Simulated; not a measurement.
# As2Ru: from the listed structure to its properties, part 2 of 3

The task, for As2Ru: find the equilibrium cell, compute bands, density of states and charges and locate the band edges and the effective masses.

DFT r2SCAN, scalar-relativistic, plane waves, PAW.

## Step 3: Relaxing cell and atoms

Changes to input.yaml since step 2:

```diff
@@ -15,3 +15,3 @@
 kpoints:
-  mp_grid: { grid: [4, 4, 6] }
+  mp_grid: { grid: [6, 6, 10] }
 hamiltonian:
@@ -19,3 +19,3 @@
 scf:
-  occupations: { method: gaussian, width: 0.1 }
+  occupations: { method: gaussian, width: 0.02 }
 output:
@@ -24 +24,10 @@
   eigenvalues: true
+  write_density: true
+  write_potential: true
+  elf: true
+  volumetric_format: npy
+relax:
+  adjacent_minimum: "off"
+  f_tol: 0.005
+  max_steps: 80
+  cell: { stress_tol: 0.05 }
```

On the command line:

```
> dft run input.yaml --threads 1 --pin off --max-ram 2560MiB --backend cpu --events-out ev --progress --plain --runs-dir out
```

What it wrote:

```text
Warning: RAYON_NUM_THREADS=1 ignored (pool sized by the plan → 1); use --threads N
Engine: dft, aarch64-unknown-linux-gnu
Pseudopotentials: kind: paw
Pseudopotential: As, paw, valence charge 15, recommended cutoff 500 eV (meta_gga), As.paw
Pseudopotential: Ru, paw, valence charge 16, recommended cutoff 500 eV (meta_gga), Ru.paw
Functional definition: r2SCAN
  parameter k0 = 0.174
  parameter k1 = 0.065
  parameter a1 = 4.9479
  exchange = r2scan_x(k0 = k0, k1 = k1, a1 = a1)
  correlation = r2scan_c
Crystal: 6 atoms, lattice volume = 99.631 Å³
Basis set: ecut = 500 eV, 2555 PW (Γ), exchange–correlation on 160×192×96 points (64 copies of the dense FFT grid, shifted against one another)
Bands: 56, of which v1, the nominal top of the filled ones, is band 46 counted from 1 (45 counted from 0)
Symmetry: 8 space group operations
Space group: Pnnm (ITA 58), of the structure as read, at distance tolerance 4.6e-5 Å
k-points: 96 of 360
Non-local potential: As, projectors of the file, l = 0: 2, l = 1: 2, l = 2: 3, l = 3: 1
Non-local potential: Ru, projectors of the file, l = 0: 3, l = 1: 2, l = 2: 2, l = 3: 1
PAW form: soft (Blöchl's): semilocal exchange-correlation on the pseudo side does not see the compensation charge
PAW frozen core: As, regenerated for the run's functional (the file was generated under x = pbe(κ = 0.804, μ = 0.2195149727645171), c = pbe(β = 0.06672455060314922))
PAW frozen core: Ru, regenerated for the run's functional (the file was generated under x = pbe(κ = 0.804, μ = 0.2195149727645171), c = pbe(β = 0.06672455060314922))
PAW one-centre angular grid: As, 590 points (default); XC on 160 Gauss nodes
PAW one-centre angular grid: Ru, 590 points (default); XC on 160 Gauss nodes
Initial density: superposition of atomic densities (neutral atoms: chi_scale 0, normalization atom), corrected by the library's trained network
Initial wavefunctions: pseudopotential atomic-orbital guess
Functional: x = r2scan, c = r2scan; τ floored in thin density (d = 2e-4 eV/Å³)
SCF iter   1: F=—  HF=-31242.350782 eV  |F-HF|=—  |Δ(HF+E_count)|=         —  Δρ=7.16e-3  dr2=2.07e-2  dr2_τ=6.53e-2  ethr=1.77e-3  ⟨swp⟩=6.1  Hψ=18375  notcnv=0  defer=7
preconditioner: auto → Resta (q_TF=auto, 2.692 Å⁻¹)  ε∞=6.8  [insulator: Δε(μ)=0.730 eV  Ē_g=9.271 eV  σ=0.020 eV  W_gap=1.00  n_scr=38 (ndim 8)  ℏωp=22.3 eV  f_vac=0.000  D(μ)=0.00/eV (n_scr^D=0)  ε∞_Penn≈6.8]
SCF iter   2: F=—  HF=-31242.428141 eV  |F-HF|=—  |Δ(HF+E_count)|=   7.74e-2  Δρ=4.41e-3  dr2=1.26e-2  dr2_τ=4.62e-4  ethr=2.25e-5  ⟨swp⟩=2.2  Hψ=11405  notcnv=0  defer=222
SCF iter   3: F=—  HF=-31242.428977 eV  |F-HF|=—  |Δ(HF+E_count)|=   8.35e-4  Δρ=2.49e-3  dr2=3.53e-3  dr2_τ=2.13e-4  ethr=1.37e-5  ⟨swp⟩=2.0  Hψ=6015  notcnv=0  defer=222
SCF iter   4: F=—  HF=-31242.429983 eV  |F-HF|=—  |Δ(HF+E_count)|=   1.01e-3  Δρ=7.47e-4  dr2=9.08e-4  dr2_τ=1.07e-4  ethr=3.84e-6  ⟨swp⟩=2.0  Hψ=10036  notcnv=0  defer=222
SCF iter   5: F=—  HF=-31242.429897 eV  |F-HF|=—  |Δ(HF+E_count)|=   8.60e-5  Δρ=2.39e-4  dr2=3.30e-5  dr2_τ=1.41e-6  ethr=9.87e-7  ⟨swp⟩=3.0  Hψ=9577  notcnv=0  defer=222
SCF iter   6: F=—  HF=-31242.429908 eV  |F-HF|=—  |Δ(HF+E_count)|=   1.10e-5  Δρ=3.95e-5  dr2=2.11e-6  dr2_τ=8.02e-8  ethr=3.59e-8  ⟨swp⟩=3.0  Hψ=9634  notcnv=0  defer=222
SCF iter   7: F=-31242.429909 eV  HF=-31242.429909 eV  |F-HF|=3.86e-9  |Δ(HF+E_count)|=   4.28e-7  Δρ=9.30e-6  dr2=6.77e-8  dr2_τ=4.30e-9  ethr=1.09e-10  ⟨swp⟩=12.0  Hψ=38060  notcnv=0
SCF 1 converged in 7 iterations: F = -31242.429909 eV  dr2 = 6.77e-8
relax step   1: F+E_penalty+E_count = -31242.42990866 eV  Δ(F+E_penalty+E_count) = +0.000e0 eV  max|allowed force component| = 1.614e-2 eV/Å  Δτ_max = 0.0000 Å  P = +2.338 GPa  Ω = 99.631 Å³  (7 SCF iters, dr2 threshold 1.00e-7 eV, accepted)
Crystal: 6 atoms, lattice volume = 102.360 Å³
Basis set: ecut = 500 eV, 2607 PW (Γ), exchange–correlation on 160×192×96 points (64 copies of the dense FFT grid, shifted against one another)
Initial density: handed on by an earlier stage of this run
Initial wavefunctions: those handed on with the density
iter 1 solved again at ethr=9.51e-6 eV; its pass at ethr=3.10e-3 eV (dr2=8.75e-3 eV) is discarded
SCF iter   1: F=—  HF=-31242.353201 eV  |F-HF|=—  |Δ(HF+E_count)|=         —  Δρ=3.08e-3  dr2=9.34e-3  dr2_τ=6.32e-2  ethr=9.51e-6  ⟨swp⟩=2.6  Hψ=28038  notcnv=0
preconditioner: auto → Resta (q_TF=auto, 2.680 Å⁻¹)  ε∞=6.9  [insulator: Δε(μ)=0.709 eV  Ē_g=9.063 eV  σ=0.020 eV  W_gap=1.00  n_scr=38 (ndim 8)  ℏωp=22.0 eV  f_vac=0.000  D(μ)=0.00/eV (n_scr^D=0)  ε∞_Penn≈6.9]
SCF iter   2: F=—  HF=-31242.426388 eV  |F-HF|=—  |Δ(HF+E_count)|=   7.32e-2  Δρ=1.68e-3  dr2=1.86e-3  dr2_τ=9.38e-5  ethr=9.51e-6  ⟨swp⟩=3.0  Hψ=11276  notcnv=0
SCF iter   3: F=—  HF=-31242.426574 eV  |F-HF|=—  |Δ(HF+E_count)|=   1.86e-4  Δρ=5.92e-4  dr2=4.23e-4  dr2_τ=2.74e-5  ethr=2.02e-6  ⟨swp⟩=2.4  Hψ=8472  notcnv=0
SCF iter   4: F=—  HF=-31242.426612 eV  |F-HF|=—  |Δ(HF+E_count)|=   3.81e-5  Δρ=2.58e-4  dr2=7.63e-5  dr2_τ=7.70e-6  ethr=4.60e-7  ⟨swp⟩=2.9  Hψ=9531  notcnv=0
SCF iter   5: F=—  HF=-31242.426603 eV  |F-HF|=—  |Δ(HF+E_count)|=   8.40e-6  Δρ=1.09e-4  dr2=1.66e-5  dr2_τ=9.55e-7  ethr=8.29e-8  ⟨swp⟩=2.9  Hψ=9702  notcnv=0
SCF iter   6: F=—  HF=-31242.426605 eV  |F-HF|=—  |Δ(HF+E_count)|=   1.81e-6  Δρ=4.41e-5  dr2=1.78e-6  dr2_τ=1.34e-7  ethr=1.80e-8  ⟨swp⟩=2.0  Hψ=6327  notcnv=0
SCF iter   7: F=-31242.426605 eV  HF=-31242.426605 eV  |F-HF|=4.38e-8  |Δ(HF+E_count)|=   1.62e-7  Δρ=2.07e-5  dr2=3.81e-7  dr2_τ=6.20e-9  ethr=6.52e-10  ⟨swp⟩=9.6  Hψ=42691  notcnv=0
SCF 2 converged in 7 iterations: F = -31242.426605 eV  dr2 = 3.81e-7
relax step   2: F+E_penalty+E_count = -31242.42660519 eV  Δ(F+E_penalty+E_count) = +3.303e-3 eV  max|allowed force component| = 5.338e-2 eV/Å  Δτ_max = 0.0137 Å  P = -1.435 GPa  Ω = 102.360 Å³  energy of the carried Pulay correction = -8.848e-4 eV  (7 SCF iters, dr2 threshold 6.00e-7 eV, rejected (line search))
Crystal: 6 atoms, lattice volume = 101.168 Å³
Basis set: ecut = 500 eV, 2583 PW (Γ), exchange–correlation on 160×192×96 points (64 copies of the dense FFT grid, shifted against one another)
iter 1 solved again at ethr=2.40e-6 eV; its pass at ethr=3.10e-3 eV (dr2=2.20e-3 eV) is discarded
SCF iter   1: F=—  HF=-31242.426095 eV  |F-HF|=—  |Δ(HF+E_count)|=         —  Δρ=1.75e-3  dr2=2.81e-3  dr2_τ=1.51e-2  ethr=2.40e-6  ⟨swp⟩=2.5  Hψ=27810  notcnv=0
preconditioner: auto → Resta (q_TF=auto, 2.685 Å⁻¹)  ε∞=6.9  [insulator: Δε(μ)=0.700 eV  Ē_g=9.157 eV  σ=0.020 eV  W_gap=1.00  n_scr=38 (ndim 8)  ℏωp=22.2 eV  f_vac=0.000  D(μ)=0.00/eV (n_scr^D=0)  ε∞_Penn≈6.9]
SCF iter   2: F=—  HF=-31242.442641 eV  |F-HF|=—  |Δ(HF+E_count)|=   1.65e-2  Δρ=9.68e-4  dr2=5.52e-4  dr2_τ=3.80e-5  ethr=2.40e-6  ⟨swp⟩=2.1  Hψ=10762  notcnv=0
SCF iter   3: F=—  HF=-31242.442672 eV  |F-HF|=—  |Δ(HF+E_count)|=   3.15e-5  Δρ=3.78e-4  dr2=1.68e-4  dr2_τ=1.54e-5  ethr=6.00e-7  ⟨swp⟩=2.2  Hψ=7377  notcnv=0
SCF iter   4: F=—  HF=-31242.442673 eV  |F-HF|=—  |Δ(HF+E_count)|=   6.62e-7  Δρ=1.37e-4  dr2=1.95e-5  dr2_τ=1.62e-6  ethr=1.83e-7  ⟨swp⟩=2.0  Hψ=6789  notcnv=0
SCF iter   5: F=—  HF=-31242.442674 eV  |F-HF|=—  |Δ(HF+E_count)|=   6.87e-7  Δρ=5.01e-5  dr2=2.88e-6  dr2_τ=1.09e-7  ethr=2.12e-8  ⟨swp⟩=2.3  Hψ=9575  notcnv=0
SCF iter   6: F=—  HF=-31242.442675 eV  |F-HF|=—  |Δ(HF+E_count)|=   1.27e-6  Δρ=1.29e-5  dr2=1.68e-7  dr2_τ=2.63e-9  ethr=3.14e-9  ⟨swp⟩=2.0  Hψ=6788  notcnv=0
SCF iter   7: F=—  HF=-31242.442675 eV  |F-HF|=—  |Δ(HF+E_count)|=   6.87e-8  Δρ=3.37e-6  dr2=1.02e-8  dr2_τ=2.82e-10  ethr=1.82e-10  ⟨swp⟩=2.0  Hψ=8834  notcnv=0
SCF iter   8: F=—  HF=-31242.442675 eV  |F-HF|=—  |Δ(HF+E_count)|=   2.48e-9  Δρ=1.24e-6  dr2=1.51e-9  dr2_τ=4.93e-11  ethr=1.11e-11  ⟨swp⟩=2.0  Hψ=8937  notcnv=0
SCF iter   9: F=—  HF=-31242.442675 eV  |F-HF|=—  |Δ(HF+E_count)|=  1.09e-10  Δρ=6.66e-7  dr2=4.81e-10  dr2_τ=1.21e-11  ethr=1.65e-12  ⟨swp⟩=2.0  Hψ=8854  notcnv=0
SCF iter  10: F=-31242.442675 eV  HF=-31242.442675 eV  |F-HF|=7.28e-12  |Δ(HF+E_count)|=  2.18e-11  Δρ=1.26e-7  dr2=1.84e-11  dr2_τ=1.42e-12  ethr=1.00e-12  ⟨swp⟩=4.3  Hψ=26004  notcnv=0
SCF 3 converged in 10 iterations: F = -31242.442675 eV  dr2 = 1.84e-11
relax step   3: F+E_penalty+E_count = -31242.44267491 eV  Δ(F+E_penalty+E_count) = -1.277e-2 eV  max|allowed force component| = 8.538e-3 eV/Å  Δτ_max = 0.0041 Å  P = +0.005 GPa  Ω = 101.168 Å³  energy of the carried Pulay correction = -5.013e-4 eV  (10 SCF iters, accepted)
[... 9 lines left out ...]
relax step   4: F+E_penalty+E_count = -31242.44250146 eV  Δ(F+E_penalty+E_count) = +1.735e-4 eV  max|allowed force component| = 2.967e-2 eV/Å  Δτ_max = 0.0013 Å  P = -0.007 GPa  Ω = 101.162 Å³  energy of the carried Pulay correction = -4.993e-4 eV  (5 SCF iters, dr2 threshold 1.64e-7 eV, rejected (line search))
[... 13 lines left out ...]
relax step   5: F+E_penalty+E_count = -31242.44284515 eV  Δ(F+E_penalty+E_count) = -1.702e-4 eV  max|allowed force component| = 5.623e-3 eV/Å  Δτ_max = 0.0003 Å  P = +0.004 GPa  Ω = 101.153 Å³  energy of the carried Pulay correction = -4.965e-4 eV  (8 SCF iters, accepted)
[... 9 lines left out ...]
relax step   6: F+E_penalty+E_count = -31242.44287141 eV  Δ(F+E_penalty+E_count) = -2.626e-5 eV  max|allowed force component| = 9.082e-4 eV/Å  Δτ_max = 0.0004 Å  P = +0.002 GPa  Ω = 101.149 Å³  energy of the carried Pulay correction = -4.950e-4 eV  (5 SCF iters, dr2 threshold 1.67e-8 eV, accepted)
Initial wavefunctions: pseudopotential atomic-orbital guess (no wavefunctions were taken with the density)
iter 1 solved again at ethr=5.68e-8 eV; its pass at ethr=3.10e-3 eV (dr2=5.23e-5 eV) is discarded
SCF iter   1: F=—  HF=-31242.443148 eV  |F-HF|=—  |Δ(HF+E_count)|=         —  Δρ=1.86e-4  dr2=7.68e-7  dr2_τ=1.76e-6  ethr=5.68e-8  ⟨swp⟩=3.4  Hψ=34280  notcnv=0
SCF iter   2: F=—  HF=-31242.443335 eV  |F-HF|=—  |Δ(HF+E_count)|=   1.87e-4  Δρ=9.40e-5  dr2=1.97e-7  dr2_τ=2.29e-6  ethr=8.35e-10  ⟨swp⟩=2.0  Hψ=7104  notcnv=0
SCF iter   3: F=—  HF=-31242.443404 eV  |F-HF|=—  |Δ(HF+E_count)|=   6.87e-5  Δρ=4.32e-6  dr2=1.21e-9  dr2_τ=4.43e-9  ethr=2.14e-10  ⟨swp⟩=2.0  Hψ=9454  notcnv=0
SCF iter   4: F=—  HF=-31242.443404 eV  |F-HF|=—  |Δ(HF+E_count)|=   1.26e-7  Δρ=1.00e-6  dr2=5.13e-10  dr2_τ=6.18e-11  ethr=1.00e-12  ⟨swp⟩=7.4  Hψ=26625  notcnv=0
SCF iter   5: F=—  HF=-31242.443404 eV  |F-HF|=—  |Δ(HF+E_count)|=  7.53e-10  Δρ=5.97e-7  dr2=5.37e-10  dr2_τ=7.52e-11  ethr=1.00e-12  ⟨swp⟩=2.0  Hψ=9504  notcnv=0
SCF iter   6: F=-31242.443404 eV  HF=-31242.443404 eV  |F-HF|=0.00e0  |Δ(HF+E_count)|=  5.82e-11  Δρ=1.29e-7  dr2=1.56e-11  dr2_τ=2.16e-12  ethr=1.00e-12  ⟨swp⟩=5.0  Hψ=22709  notcnv=0
SCF 7 converged in 6 iterations: F = -31242.443404 eV  dr2 = 1.56e-11
relax step   7: F+E_penalty+E_count = -31242.44340399 eV  Δ(F+E_penalty+E_count) = -5.326e-4 eV  max|allowed force component| = 9.006e-4 eV/Å  Δτ_max = 0.0000 Å  P = +0.005 GPa  Ω = 101.149 Å³  stress off target by 2.44e-2 GPa  SCF on the basis re-selected at this cell (its energy is not comparable with the rows above)  (6 SCF iters)
basis re-selected at this cell: Δ(F+E_penalty+E_count) = -5.326e-4 eV, ΔP = +0.003 GPa vs the last step (what re-selecting the basis moved, of the pressure what is left beyond the Pulay correction that the steps carried, after the strain that the cell walked since its last selection, with what the two solves' SCF thresholds leave and, on support functions, any second-order correction that the steps lacked; it is no measure of the basis error at this ecutwfc). This SCF's stress stands 2.44e-2 GPa from its target on what of the cell is left free (relax.cell.stress_tol is 5.00e-2 GPa) and its largest allowed force component is 9.01e-4 eV/Å (relax.f_tol is 5.00e-3 eV/Å): within both
SCF converged after 6 iterations
Free energy (F): -31242.443404 eV
Harris-Foulkes:  -31242.443404 eV  (|F-HF|=0.00e0)
Internal energy: -31242.443404 eV  (E = F + TS)
E sigma→0 (E₀):  -31242.443404 eV
Fermi energy:    15.012891 eV
--- Per-component energies (eV) ---
  E_band       = -1070.598114
  E_kinetic    = 1446.013184
  E_local      = -8970.051529  (includes V_loc(G=0)·N_el)
  E_nonlocal   = -1989.885586
  E_hartree    = 4422.868497
  E_xc         = -667.674280
  E_vxc        = -874.875342  (∫ρ·V_xc dr)
  E_paw        = -14352.755554  (= ΣΔE_a)
  E_vpaw       = 417.145221  (= ΣTr[D̂ρ^β])
  E_aug_tail   = 0.000150  (compensation charges beyond the density's cutoff)
  E_vtau       = 55.319065  (kinetic-family band-sum trace: ∫τ·v_τ [+ j·A + Jᵃ·Aᵃ] dr)
  E_ewald      = -11124.506743
  E_core_change = -6.451542  (= ΣΔE_core)
  E_smearing   = -0.000000  (= −TS)
  E_closure    = 0.000000  (closes the sum)
  Σ components = -31242.443404   (vs F -31242.443404, Δ=0.00e0)
--- Forces (eV/Å), atoms counted from 1 ---
  atom   1  As    -0.00010771     0.00090057     0.00000000
  atom   2  As     0.00010771    -0.00090057     0.00000000
  atom   3  As    -0.00010771    -0.00090057     0.00000000
  atom   4  As     0.00010771     0.00090057     0.00000000
  atom   5  Ru     0.00000000     0.00000000     0.00000000
  atom   6  Ru     0.00000000     0.00000000     0.00000000
  max |Σ_I F_I| component: 2.52e-29 eV/Å
--- Stress (GPa, compression-positive) ---
       -0.008019       0.000000       0.000000
        0.000000       0.024394       0.000000
        0.000000       0.000000      -0.001498
  P = ⅓ Tr σ = 0.0050 GPa (0.050 kbar)
--- Band table (eV; the first three rows and the last of 96) ---
  k-point 0: bands = ["-59.4931", "-59.4927", "-28.8498", "-28.8496", "-28.7663", "-28.7654", "-28.5734", "-28.5732", "-21.4422", "-21.4400", "-21.3948", "-21.3902", "-21.3772", "-21.3765", "-21.3620", "-21.3585", "-21.3153", "-21.3122", "-21.3070", "-21.3070", "-21.2991", "-21.2966", "-21.2939", "-21.2937", "-21.2656", "-21.2602", "-21.2393", "-21.2370", "0.4296", "2.3220", "4.0732", "4.5225", "8.4815", "9.3863", "10.2923", "11.2042", "11.2058", "12.0324", "12.2583", "12.8322", "12.9609", "12.9626", "13.6697", "14.2349", "14.2667", "14.3626", "16.8378", "17.6563", "18.6399", "18.7836", "19.3490", "21.3782", "21.4797", "21.6872", "21.9516", "23.9432"]
  k-point 1: bands = ["-59.4915", "-59.4912", "-28.8474", "-28.8473", "-28.7863", "-28.7855", "-28.5715", "-28.5714", "-21.4394", "-21.4373", "-21.3961", "-21.3916", "-21.3737", "-21.3730", "-21.3622", "-21.3591", "-21.3156", "-21.3129", "-21.3085", "-21.3085", "-21.2977", "-21.2966", "-21.2939", "-21.2925", "-21.2651", "-21.2600", "-21.2392", "-21.2371", "0.5885", "2.4546", "4.1730", "4.6017", "8.6548", "9.5699", "10.4640", "10.9586", "11.3226", "11.7759", "12.1751", "12.8176", "13.1616", "13.1795", "13.6383", "13.9965", "14.1637", "14.2107", "16.0678", "17.6731", "17.7040", "18.8044", "19.6013", "20.6652", "20.7232", "21.4625", "21.8488", "24.4218"]
  k-point 2: bands = ["-59.4874", "-59.4871", "-28.8413", "-28.8412", "-28.8385", "-28.8377", "-28.5665", "-28.5664", "-21.4323", "-21.4305", "-21.3993", "-21.3954", "-21.3644", "-21.3638", "-21.3629", "-21.3606", "-21.3163", "-21.3145", "-21.3123", "-21.3122", "-21.2966", "-21.2940", "-21.2939", "-21.2895", "-21.2640", "-21.2596", "-21.2391", "-21.2375", "1.0542", "2.8286", "4.4542", "4.8197", "9.1336", "10.1067", "10.4764", "10.8506", "11.3783", "11.5265", "11.7016", "12.5551", "13.0371", "13.4467", "13.5394", "13.8293", "13.9041", "13.9249", "15.3717", "16.2563", "17.6366", "18.3855", "18.8418", "19.8108", "20.2464", "21.2655", "22.7870", "22.9045"]
  k-point 95: bands = ["-59.4766", "-59.4766", "-28.9730", "-28.9730", "-28.8254", "-28.8254", "-28.5535", "-28.5535", "-21.4147", "-21.4147", "-21.4028", "-21.4028", "-21.3698", "-21.3698", "-21.3408", "-21.3408", "-21.3242", "-21.3242", "-21.3136", "-21.3136", "-21.2965", "-21.2965", "-21.2797", "-21.2797", "-21.2583", "-21.2583", "-21.2408", "-21.2408", "3.4482", "3.4482", "5.7396", "5.7396", "8.9380", "8.9380", "9.5127", "9.5127", "11.0963", "11.0963", "11.5381", "11.5381", "12.9618", "12.9618", "13.2983", "13.2983", "14.6299", "14.6299", "16.1557", "16.1557", "17.9508", "17.9508", "18.9575", "18.9575", "20.1590", "20.1590", "22.0058", "22.0058"]
--- Relaxed structure (6 steps of the walk, 4 accepted, 1 SCFs on fresh bases) ---
  F+E_penalty+E_count = -31242.44340399 eV   max|allowed force component| = 9.006e-4 eV/Å   (the final SCF, on the basis selected at the relaxed cell)
  cell:  # Å, volume = 101.1489 Å³
    - [5.435115240318572, 0.0, 0.0]
    - [0.0, 6.201547151843779, 0.0]
    - [0.0, 0.0, 3.0009056928901514]
  atoms:
    - { symbol: As, position: [0.17084868583075152, 0.36674586140578624, 0.0] }
    - { symbol: As, position: [0.8291513141692485, 0.6332541385942138, 0.0] }
    - { symbol: As, position: [0.6708486858307515, 0.13325413859421378, 0.49999999999999994] }
    - { symbol: As, position: [0.3291513141692486, 0.8667458614057861, 0.49999999999999994] }
    - { symbol: Ru, position: [-2.2244770116930951e-72, 0.0, 0.0] }
    - { symbol: Ru, position: [0.5, 0.5, 0.49999999999999994] }
```

It took 7.1 min on 1 thread of Arm Neoverse V2, shared host; peak memory 0.88 GiB.

Step by step:

```csv
step,E - E(step 1) (eV/cell),largest force component (eV/Å),pressure (GPa),volume (Å³)
1,0.0000,0.0161,2.34,99.63
2,0.0033,0.0534,-1.44,102.36
3,-0.0128,0.0085,0.00,101.17
4,-0.0126,0.0297,-0.01,101.16
5,-0.0129,0.0056,0.00,101.15
6,-0.0130,0.0009,0.00,101.15
7,-0.0135,0.0009,0.00,101.15
```

Step 1 is the start. Step 7 repeats the geometry before it on a plane-wave basis chosen anew for that cell, so its energy need not be comparable with the rows above. Steps 2, 4 were tried and not accepted.

|  | before | after | change |
| --- | --- | --- | --- |
| a (Å) | 5.428 | 5.435 | +0.1 % |
| b (Å) | 6.183 | 6.202 | +0.3 % |
| c (Å) | 2.969 | 3.001 | +1.1 % |
| volume (Å³/atom) | 16.61 | 16.86 | +1.5 % |
| shortest distance (Å) | 2.447 | 2.457 | +0.4 % |
| space group (0.01 Å) | Pnnm | Pnnm | same |

Forces and stress were held to the start's 8 operations: a distortion of lower symmetry was not tested.

Density in a lattice plane of the grid's cell (edges 5.44 and 6.20 Å, at 0.000 of the third edge), which holds As and Ru.

Values in e/Å³, 12 rows by 10 columns:
```
 6.00  2.50  0.41  0.25  0.15  0.07  0.06  0.12  0.37  2.44
 0.69  0.41  0.24  0.21  0.14  0.07  0.07  0.16  0.37  0.57
 0.41  0.16  0.11  0.11  0.10  0.08  0.13  0.41  1.30  1.03
 0.53  0.14  0.07  0.08  0.10  0.13  0.27  1.55 19.65  9.24
 0.58  0.25  0.17  0.16  0.17  0.21  0.35  1.34 14.19  6.81
 0.56  0.66  0.72  0.43  0.28  0.25  0.28  0.43  0.72  0.66
 0.58  6.81 14.19  1.34  0.35  0.21  0.17  0.16  0.17  0.25
 0.53  9.24 19.65  1.55  0.27  0.13  0.10  0.08  0.07  0.14
 0.41  1.03  1.30  0.41  0.13  0.08  0.10  0.11  0.11  0.16
 0.69  0.57  0.37  0.16  0.07  0.07  0.14  0.21  0.24  0.41
 6.00  2.44  0.37  0.12  0.06  0.07  0.15  0.25  0.41  2.50
10.02  5.65  0.55  0.19  0.10  0.08  0.10  0.19  0.55  5.65
```
Columns run along the first of these edges and rows up along the second, over one cell in 10 and 12 even steps from the bottom left corner. Atoms in the plane (fractional): As at (0.17, 0.37), As at (0.83, 0.63), Ru at (1.00, 0.00).

ELF in the same plane.

Ten even steps from ' ' (0.03) to '@' (0.80):
```
++####==::--====--::        ..::::::--**##**
####**--::==++++--::..        ..::--::--==++
------::--==++==--..          ::==++++--::::
----::::::----::....        ::==**%%%%%%##++
##++::..........          ::==**####%%%%@@%%
%%**::                ..::==++****==--==**%%
##**--            ....::--++####++::::::--##
####==::::..::::::::::::==**####++::::..==##
@@%%##**++++++++==------==++##%%##++====**%%
@@@@%%##**######**====--====**######**##%%@@
@@%%**====++##%%##++==------==++++++++**##%%
####==..::::++####**==::::::::::::..::::==##
####--::::::++####++--::....            --**
%%%%**==--==****++==::..                ::**
##%%@@%%%%####**==::          ..........::++
--++##%%%%%%**==::        ....::----::::::--
--::::--++++==::          ..--==++==--::----
##++==--::--::..        ..::--++++==::--**##
++**##**--::::::..        ::--====--::==####
..==##**--::----::..      ..::----::--**##==
```
Columns run along the first of these edges and rows up along the second, over one cell in 22 and 20 even steps from the bottom left corner. Atoms in the plane (fractional): As at (0.17, 0.37), As at (0.83, 0.63), Ru at (1.00, 0.00).

Both are smooth fields of the valence electrons: close to the nuclei they are not physical.

Outside the cores ELF peaks at 0.80 on the As–As line, 1.2 Å from As; 0.75 on the As–Ru line, 0.9 Å from As; 0.66 beside As, off the lines to its neighbours, 0.9 Å from As.

(Part 2 of 3 ends here.)
